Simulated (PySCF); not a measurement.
# C2H3I (vinyl iodide) at CAM-B3LYP/def2-SVP (core potential)

What is the energy change on altering one bond length of C2H3I (vinyl iodide) at CAM-B3LYP/def2-SVP (core potential)? Input form: a Python script.

Program for the calculation: PySCF 2.14.0.

3 further runs of the same task are left out: 3 set aside as unsound or not needed.

### Step 1. Starting point

C2H3I: 6 atoms, total charge 0, spin state singlet. As SMILES, `C=CI`. Geometry: relaxed at PBE0-D4/def2-TZVP.

Bond lengths: C1–C2 1.320 Å, C2–I3 2.078 Å, C1–H4 1.083 Å, C1–H5 1.086 Å, C2–H6 1.082 Å. Angles: C1–C2–I3 123.7°, C1–C2–H6 123.5°, I3–C2–H6 112.8°, C2–C1–H4 122.8°, C2–C1–H5 119.6°, H4–C1–H5 117.7°.

### Step 2. The energy at CAM-B3LYP/def2-SVP (core potential)

The input, run.py:

```python
# C=CI
from pyscf import gto, dft

molecule = gto.Mole()
molecule.atom = [
    ('C', (-0.622970, 0.068690, -0.457440)),
    ('C', (0.372870, 0.151340, 0.404440)),
    ('I', (1.844550, -1.301740, 0.608640)),
    ('H', (-0.748780, -0.771200, -1.129510)),
    ('H', (-1.355590, 0.868170, -0.507340)),
    ('H', (0.509920, 0.984730, 1.081200)),
]
molecule.basis = 'def2-svp'
molecule.charge = 0
molecule.max_memory = 1860
molecule.spin = 0
molecule.verbose = 4
molecule.ecp = {'I': 'def2-svp'}
molecule.build()

mf = dft.RKS(molecule, xc='cam-b3lyp')
mf.grids.level = 5
mf.conv_tol = 1e-10
mf.kernel()
if not mf.converged:
    mf = mf.newton().run(mf.mo_coeff, mf.mo_occ)

e_tot = mf.e_tot
print('E(%s) = %.9f' % ('CAM-B3LYP', e_tot))
```

Run with:

```
$ OMP_NUM_THREADS=1 python run.py
```

Output:

```text
PySCF version 2.14.0

[INPUT] num. atoms = 6
[INPUT] num. electrons = 40
[INPUT] charge = 0
[INPUT] spin (= nelec alpha-beta = 2S) = 0
[INPUT] symmetry False subgroup None
[INPUT] Mole.unit = angstrom
[INPUT] Symbol           X                Y                Z      unit          X                Y                Z       unit  Magmom
[INPUT]  1 C     -0.622970000000   0.068690000000  -0.457440000000 AA   -1.177242683820   0.129805287496  -0.864436318421 Bohr   0.0
[INPUT]  2 C      0.372870000000   0.151340000000   0.404440000000 AA    0.704622180067   0.285991151692   0.764280833819 Bohr   0.0
[INPUT]  3 I      1.844550000000  -1.301740000000   0.608640000000 AA    3.485694323066  -2.459932085391   1.150162908455 Bohr   0.0
[INPUT]  4 H     -0.748780000000  -0.771200000000  -1.129510000000 AA   -1.414989127552  -1.457356787265  -2.134464554957 Bohr   0.0
[INPUT]  5 H     -1.355590000000   0.868170000000  -0.507340000000 AA   -2.561693837199   1.640603529564  -0.958733652037 Bohr   0.0
[INPUT]  6 H      0.509920000000   0.984730000000   1.081200000000 AA    0.963609145438   1.860870006643   2.043171885880 Bohr   0.0

nuclear repulsion = 105.312840824445
number of shells = 31
number of NR pGTOs = 130
number of NR cGTOs = 69
basis = def2-svp
ecp = {'I': 'def2-svp'}

******** <class 'pyscf.dft.rks.RKS'> ********
method = RKS
initial guess = minao
damping factor = 0
level_shift factor = 0
DIIS = <class 'pyscf.scf.diis.CDIIS'>
diis_start_cycle = 1
diis_space = 8
diis_damp = 0
SCF conv_tol = 1e-10
SCF conv_tol_grad = None
SCF max_cycles = 50
direct_scf = True
direct_scf_tol = 1e-13
XC library pyscf.dft.libxc version 7.0.0
    S. Lehtola, C. Steigemann, M. J.T. Oliveira, and M. A.L. Marques.,  SoftwareX 7, 1–5 (2018)
XC functionals = cam-b3lyp
    T. Yanai, D. P. Tew, and N. C. Handy.,  Chem. Phys. Lett. 393, 51 (2004)
radial grids:
    Treutler-Ahlrichs [JCP 102, 346 (1995); DOI:10.1063/1.469408] (M4) radial grids

becke partition: Becke, JCP 88, 2547 (1988); DOI:10.1063/1.454033
pruning grids: <function nwchem_prune>
grids dens level: 5
symmetrized grids: False
atomic radii adjust function: <function treutler_atomic_radii_adjust>
small_rho_cutoff = 0
Set gradient conv threshold to 1e-05
Initial guess from minao.
tot grids = 203400
init E= -344.541617676749
  HOMO = -0.696410640963176  LUMO = -0.622570298408357  gap/eV = 2.00930
cycle= 1 E= -373.617693171312  delta_E= -29.1  |g|= 3.04  |ddm|=  8.4
  HOMO = -0.0508474069378  LUMO = 0.0282879402791316  gap/eV = 2.15338
cycle= 2 E= -369.380449883541  delta_E= 4.24  |g|=  3.7  |ddm|= 15.4
  HOMO = -0.157810698357549  LUMO = 0.0126520013193936  gap/eV = 4.63853
cycle= 3 E= -374.879682860972  delta_E= -5.5  |g|=  1.3  |ddm|= 14.4
  HOMO = -0.299785701256213  LUMO = -0.0677099062161428  gap/eV = 6.31510
cycle= 4 E= -375.542249404863  delta_E= -0.663  |g|= 0.334  |ddm|= 2.25
  HOMO = -0.272255849891271  LUMO = 0.0315032983102156  gap/eV = 8.26571
cycle= 5 E= -375.571333654602  delta_E= -0.0291  |g|= 0.125  |ddm|= 0.541
  HOMO = -0.296087474691022  LUMO = 0.0351843770200432  gap/eV = 9.01437
cycle= 6 E= -375.574902275582  delta_E= -0.00357  |g|= 0.0682  |ddm|= 0.186
  HOMO = -0.301257439000089  LUMO = 0.0269348161745404  gap/eV = 8.93057
cycle= 7 E= -375.57612068627  delta_E= -0.00122  |g|= 0.015  |ddm|= 0.0747
  HOMO = -0.301431906425071  LUMO = 0.0279835942640592  gap/eV = 8.96385
cycle= 8 E= -375.576225463676  delta_E= -0.000105  |g|= 0.0021  |ddm|= 0.0332
  HOMO = -0.301274756703823  LUMO = 0.0282439675534825  gap/eV = 8.96666
cycle= 9 E= -375.576227523465  delta_E= -2.06e-06  |g|= 0.000606  |ddm|= 0.00457
  HOMO = -0.301289382726925  LUMO = 0.0282511205474005  gap/eV = 8.96725
cycle= 10 E= -375.576227725606  delta_E= -2.02e-07  |g|= 0.000185  |ddm|= 0.00133
  HOMO = -0.301294305737189  LUMO = 0.0282489343211321  gap/eV = 8.96733
cycle= 11 E= -375.576227749744  delta_E= -2.41e-08  |g|= 4.05e-05  |ddm|= 0.000562
  HOMO = -0.301293582450404  LUMO = 0.0282503550120747  gap/eV = 8.96735
cycle= 12 E= -375.576227750641  delta_E= -8.97e-10  |g|= 1.11e-05  |ddm|= 0.000106
  HOMO = -0.301293265880849  LUMO = 0.0282509229278212  gap/eV = 8.96735
cycle= 13 E= -375.57622775069  delta_E= -4.92e-11  |g|= 1.43e-06  |ddm|= 2.67e-05
  HOMO = -0.301293277977427  LUMO = 0.0282510295104412  gap/eV = 8.96736
Extra cycle  E= -375.57622775069  delta_E=    0  |g|= 1.31e-06  |ddm|= 3.81e-06
converged SCF energy = -375.57622775069
E(CAM-B3LYP) = -375.576227751
```

Wall time 15 s (1 thread of Arm Neoverse V2, shared host); peak memory 0.35 GiB.

### Step 3. The distorted shape, same level

The input, input.py:

```python
from pyscf import gto, dft

system = gto.Mole()
system.atom = '''
C     -1.800322     1.231162    -0.620801
C     -0.804482     1.313812     0.241079
I      1.844550    -1.301740     0.608640
H     -1.926132     0.391272    -1.292871
H     -2.532942     2.030642    -0.670701
H     -0.667432     2.147202     0.917839
'''
system.ecp = {'I': 'def2-svp'}
system.charge = 0
system.basis = 'def2-svp'
system.max_memory = 1860
system.verbose = 3
system.build()

calc0 = dft.RKS(system, xc='cam-b3lyp')
calc0.grids.level = 5
calc0.conv_tol = 1e-10
calc0.kernel()
if not calc0.converged:
    calc0 = calc0.newton().run(calc0.mo_coeff, calc0.mo_occ)

e_final = calc0.e_tot
print(f'total energy: {e_final:.8f} hartree')
```

Run with:

```
$ OMP_NUM_THREADS=1 python input.py
```

Output:

```text
converged SCF energy = -375.43582206644
total energy: -375.43582207 hartree
```

It took 18 s on 1 thread of Arm Neoverse V2, shared host; peak memory 0.35 GiB.

### Step 4. What came out

Level: CAM-B3LYP/def2-SVP (core potential).

```
                                                         quantity          value
                                        first shape: total energy  -375.57623 Eh
                                       first shape: dipole moment         1.19 D
                                         first shape: HOMO energy       -8.20 eV
                                         first shape: LUMO energy        0.77 eV
                                       first shape: HOMO–LUMO gap        8.97 eV
                                    distorted shape: total energy  -375.43582 Eh
                                   distorted shape: dipole moment         5.03 D
                                     distorted shape: HOMO energy       -8.10 eV
                                     distorted shape: LUMO energy       -4.34 eV
                                   distorted shape: HOMO–LUMO gap        3.76 eV
energy change with the C2–I3 bond stretched from 2.078 to 3.741 Å       3.821 eV
```

In words: One bond (distorted shape) is far stretched, which a spin-restricted single reference describes badly; a broken-symmetry solution may lie lower. With the C2–I3 bond stretched from 2.078 to 3.741 Å the energy rises by 3.82 eV (88 kcal/mol). The first shape isn't relaxed at this level, so the change isn't measured from a minimum. A restricted reference can't describe the breaking bond well at this length. Mulliken charges (distorted shape) run from -0.23 on I3 to +0.10 on H4.
